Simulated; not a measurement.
# ThSb: a sweep of LAPW's plane-wave cutoff

How much do the results for ThSb depend on LAPW's plane-wave cutoff?

Method: DFT, PBE, all-electron LAPW, scalar-relativistic.

### Step 1. The structure to begin with

Symmetry: Fm-3m, No. 225, cubic system. Conventional cell: a = 6.318 Å, b = 6.318 Å, c = 6.318 Å, α = 90.00°, β = 90.00°, γ = 90.00°. Th (site symmetry m-3m) is surrounded by 6 Sb at 3.16 Å. Sb (site symmetry m-3m) has 6 Th at 3.16 Å as nearest neighbours.

Structure file:

```cif
data_structure
_symmetry_space_group_name_H-M 'P 1'
_symmetry_Int_Tables_number 1
_cell_length_a 4.4675
_cell_length_b 4.4675
_cell_length_c 4.4675
_cell_angle_alpha 60.000
_cell_angle_beta 60.000
_cell_angle_gamma 60.000
_cell_volume 63.05
loop_
_atom_site_label
_atom_site_type_symbol
_atom_site_fract_x
_atom_site_fract_y
_atom_site_fract_z
_atom_site_occupancy
Th1 Th 0.00000 0.00000 0.00000 1
Sb1 Sb 0.50000 0.50000 0.50000 1
```

The cell comes from a crystallographic database entry that wasn't checked; take it as a given geometry, which may be far from equilibrium.

Atoms are numbered in the order of the input: Th1, Sb2.

### Step 2. With plane-wave cutoff typed as 150 eV

input.yaml reads:

```yaml
crystal:
  lattice:
    - [0.0, 3.159, 3.159]
    - [3.159, 0.0, 3.159]
    - [3.159, 3.159, 0.0]
  atoms:
    - { symbol: Th, position: [0.0, 0.0, 0.0] }
    - { symbol: Sb, position: [0.5, 0.5, 0.5] }
kpoints:
  mp_grid: { grid: [9, 9, 9] }
scf:
  occupations: { method: fermi_dirac, width: 0.05 }
hamiltonian:
  xc: pbe
  pseudopotentials: { kind: all_electron, lapw: { basis_error: 0.0005 } }
output:
  forces: true
  stress: true
  eigenvalues: true
basis:
  ecutwfc: 150
```

The program printed (excerpt; [...] marks lines left out):

```text
[...]
Pseudopotentials: kind: all_electron
Pseudopotential: Th, LAPW, valence charge 30, Koelling and Harmon's equation, gaussian nucleus
Pseudopotential: Sb, LAPW, valence charge 23, Koelling and Harmon's equation, gaussian nucleus
Functional definition: PBE
[...]
Crystal: 2 atoms, lattice volume = 63.049 Å³
Basis set: ecut = 150 eV, 259 PW (Γ), exchange–correlation at level 2
Bands: 32, of which v1, the nominal top of the filled ones, is band 27 counted from 1 (26 counted from 0)
Symmetry: 48 space group operations
Space group: Fm-3m (ITA 225), of the structure as read, at distance tolerance 4.0e-5 Å
k-points: 35 of 729
[...]
SCF iter   1: F=—  HF=-895672.838208 eV  |F-HF|=—  |Δ(HF+E_count)|=         —  Δρ=1.41e-2  dr2=2.46e-1  ethr=4.64e-4  ⟨swp⟩=2.7  Hψ=7337  notcnv=0
[...]
the basis was enlarged: its passes take 179.0 KiB over the memory plan, 1 of 1 planned eigensolver slots
[...]
SCF iter   9: F=-895672.797903 eV  HF=-895672.797903 eV  |F-HF|=6.12e-8  |Δ(HF+E_count)|=   1.37e-7  Δρ=9.87e-6  dr2=3.66e-8  ethr=1.02e-9  ⟨swp⟩=3.0  Hψ=3531  notcnv=0
[...]
the basis misses lapw.basis_error, or isn't shown to meet it; the report's basis errors tell why
SCF converged after 9 iterations
Free energy (F): -895672.797903 eV
[...]
E sigma→0 (E₀):  -895672.792528 eV
Entropy (-TS):   -0.010750 eV (-5.375 meV/atom)
Fermi energy:    17.012687 eV
[...]
--- Forces (eV/Å), atoms counted from 1 ---
  atom   1  Th    -0.00000000    -0.00000000     0.00000000
  atom   2  Sb     0.00000000     0.00000000     0.00000000
[...]
--- Stress (GPa, compression-positive) ---
        2.132117       0.000000       0.000000
        0.000000       2.132117       0.000000
        0.000000       0.000000       2.132117
  P = ⅓ Tr σ = 2.1321 GPa (21.321 kbar)
--- Band table (eV; the first three rows and the last of 35) ---
[...]
```

It took 6.4 s on 1 thread, shared host.

Result: pressure 2.13 GPa; no gap.

### Step 3. With plane-wave cutoff typed as 180 eV

Edit input.yaml of step 2 so:

```diff
@@ -20,2 +20,2 @@
 basis:
-  ecutwfc: 150
+  ecutwfc: 180
```

The program printed (excerpt; [...] marks lines left out):

```text
[...]
Pseudopotentials: kind: all_electron
Pseudopotential: Th, LAPW, valence charge 30, Koelling and Harmon's equation, gaussian nucleus
Pseudopotential: Sb, LAPW, valence charge 23, Koelling and Harmon's equation, gaussian nucleus
Functional definition: PBE
[...]
Crystal: 2 atoms, lattice volume = 63.049 Å³
Basis set: ecut = 180 eV, 331 PW (Γ), exchange–correlation at level 2
Bands: 32, of which v1, the nominal top of the filled ones, is band 27 counted from 1 (26 counted from 0)
Symmetry: 48 space group operations
Space group: Fm-3m (ITA 225), of the structure as read, at distance tolerance 4.0e-5 Å
k-points: 35 of 729
[...]
SCF iter   1: F=—  HF=-895672.840631 eV  |F-HF|=—  |Δ(HF+E_count)|=         —  Δρ=1.41e-2  dr2=2.45e-1  ethr=4.63e-4  ⟨swp⟩=2.7  Hψ=7352  notcnv=0
[...]
the basis was enlarged: its passes take 176.2 KiB over the memory plan, 1 of 1 planned eigensolver slots
[...]
SCF iter   9: F=-895672.800318 eV  HF=-895672.800318 eV  |F-HF|=5.97e-8  |Δ(HF+E_count)|=   1.33e-7  Δρ=9.92e-6  dr2=3.72e-8  ethr=1.04e-9  ⟨swp⟩=3.0  Hψ=3535  notcnv=0
[...]
SCF converged after 9 iterations
Free energy (F): -895672.800318 eV
[...]
E sigma→0 (E₀):  -895672.794942 eV
Entropy (-TS):   -0.010752 eV (-5.376 meV/atom)
Fermi energy:    17.012387 eV
[...]
--- Forces (eV/Å), atoms counted from 1 ---
  atom   1  Th    -0.00000000     0.00000000     0.00000000
  atom   2  Sb     0.00000000    -0.00000000     0.00000000
[...]
--- Stress (GPa, compression-positive) ---
        2.122823       0.000000      -0.000000
        0.000000       2.122823       0.000000
       -0.000000       0.000000       2.122823
  P = ⅓ Tr σ = 2.1228 GPa (21.228 kbar)
--- Band table (eV; the first three rows and the last of 35) ---
[...]
```

Wall time 6.7 s (1 thread, shared host).

Read from it: pressure 2.12 GPa; no gap.

### Step 4. With plane-wave cutoff typed as 400 eV

Edit input.yaml of step 3 so:

```diff
@@ -20,2 +20,2 @@
 basis:
-  ecutwfc: 180
+  ecutwfc: 400
```

The program printed (excerpt; [...] marks lines left out):

```text
[...]
Pseudopotentials: kind: all_electron
Pseudopotential: Th, LAPW, valence charge 30, Koelling and Harmon's equation, gaussian nucleus
Pseudopotential: Sb, LAPW, valence charge 23, Koelling and Harmon's equation, gaussian nucleus
Functional definition: PBE
[...]
Crystal: 2 atoms, lattice volume = 63.049 Å³
Basis set: ecut = 399.9999999999999 eV, 1139 PW (Γ), exchange–correlation at level 2
Bands: 32, of which v1, the nominal top of the filled ones, is band 27 counted from 1 (26 counted from 0)
Symmetry: 48 space group operations
Space group: Fm-3m (ITA 225), of the structure as read, at distance tolerance 4.0e-5 Å
k-points: 35 of 729
[...]
SCF iter   1: F=—  HF=-895672.841363 eV  |F-HF|=—  |Δ(HF+E_count)|=         —  Δρ=1.41e-2  dr2=2.45e-1  ethr=4.63e-4  ⟨swp⟩=2.9  Hψ=7384  notcnv=0
[...]
the basis was enlarged: its passes take 209.6 KiB over the memory plan, 1 of 1 planned eigensolver slots
[...]
SCF iter   9: F=-895672.801028 eV  HF=-895672.801028 eV  |F-HF|=5.90e-8  |Δ(HF+E_count)|=   1.36e-7  Δρ=9.96e-6  dr2=3.78e-8  ethr=1.06e-9  ⟨swp⟩=3.0  Hψ=3538  notcnv=0
[...]
SCF converged after 9 iterations
Free energy (F): -895672.801028 eV
[...]
E sigma→0 (E₀):  -895672.795652 eV
Entropy (-TS):   -0.010752 eV (-5.376 meV/atom)
Fermi energy:    17.012310 eV
[...]
--- Forces (eV/Å), atoms counted from 1 ---
  atom   1  Th    -0.00000000     0.00000000     0.00000000
  atom   2  Sb     0.00000000    -0.00000000    -0.00000000
[...]
--- Stress (GPa, compression-positive) ---
        2.119760       0.000000       0.000000
        0.000000       2.119760      -0.000000
        0.000000      -0.000000       2.119760
  P = ⅓ Tr σ = 2.1198 GPa (21.198 kbar)
--- Band table (eV; the first three rows and the last of 35) ---
[...]
```

It took 18 s on 1 thread, shared host.

In short: pressure 2.12 GPa; no gap.

### Step 5. With plane-wave cutoff typed as 500 eV

Edit input.yaml of step 4 so:

```diff
@@ -20,2 +20,2 @@
 basis:
-  ecutwfc: 400
+  ecutwfc: 500
```

The program printed (excerpt; [...] marks lines left out):

```text
[...]
Pseudopotentials: kind: all_electron
Pseudopotential: Th, LAPW, valence charge 30, Koelling and Harmon's equation, gaussian nucleus
Pseudopotential: Sb, LAPW, valence charge 23, Koelling and Harmon's equation, gaussian nucleus
Functional definition: PBE
[...]
Crystal: 2 atoms, lattice volume = 63.049 Å³
Basis set: ecut = 500.00000000000006 eV, 1639 PW (Γ), exchange–correlation at level 2
Bands: 32, of which v1, the nominal top of the filled ones, is band 27 counted from 1 (26 counted from 0)
Symmetry: 48 space group operations
Space group: Fm-3m (ITA 225), of the structure as read, at distance tolerance 4.0e-5 Å
k-points: 35 of 729
[...]
SCF iter   1: F=—  HF=-895672.841365 eV  |F-HF|=—  |Δ(HF+E_count)|=         —  Δρ=1.41e-2  dr2=2.45e-1  ethr=4.63e-4  ⟨swp⟩=2.9  Hψ=7388  notcnv=0
[...]
the basis was enlarged: its passes take 232.3 KiB over the memory plan, 1 of 1 planned eigensolver slots
[...]
SCF iter   9: F=-895672.801030 eV  HF=-895672.801030 eV  |F-HF|=6.07e-8  |Δ(HF+E_count)|=   1.34e-7  Δρ=9.97e-6  dr2=3.78e-8  ethr=1.06e-9  ⟨swp⟩=3.0  Hψ=3538  notcnv=0
[...]
SCF converged after 9 iterations
Free energy (F): -895672.801030 eV
[...]
E sigma→0 (E₀):  -895672.795654 eV
Entropy (-TS):   -0.010752 eV (-5.376 meV/atom)
Fermi energy:    17.012311 eV
[...]
--- Forces (eV/Å), atoms counted from 1 ---
  atom   1  Th     0.00000000     0.00000000     0.00000000
  atom   2  Sb    -0.00000000     0.00000000    -0.00000000
[...]
--- Stress (GPa, compression-positive) ---
        2.119761       0.000000       0.000000
        0.000000       2.119761      -0.000000
        0.000000      -0.000000       2.119761
  P = ⅓ Tr σ = 2.1198 GPa (21.198 kbar)
--- Band table (eV; the first three rows and the last of 35) ---
[...]
```

It took 31 s on 1 thread, shared host.

Result: pressure 2.12 GPa; no gap.

### Step 6. The sweep in one table

| cutoff (eV) | energy from the last row (meV/atom) | pressure (GPa) | SCF cycles, all passes | time |
| --- | --- | --- | --- | --- |
| 150 | 1.56 | 2.13 | 9 | 6.4 s |
| 180 | 0.36 | 2.12 | 9 | 6.7 s |
| 400 | 0.00 | 2.12 | 9 | 18 s |
| 500 | 0.00 | 2.12 | 9 | 31 s |

Energies are those extrapolated to zero smearing.

### Step 7. What came out

```
                              quantity             value
energy error of the loosest run (LAPW)      1.6 meV/atom
                within 1 meV/atom from     cutoff 180 eV
    pressure, lowest to highest (LAPW)  2.12 to 2.13 GPa
```

In words: The loosest usable run is off by 1.6 meV/atom from the tightest; from cutoff 180 eV on, all lie within 1 meV/atom of it. The energy falls at every step, as a growing basis should make it. The pressure spans 0.01 GPa (LAPW). The tightest run took 31 s against 6.4 s for the loosest. Spin-orbit coupling is left out, though the cell holds Th; in elements this heavy it can shift bands and gaps by tenths of an eV.
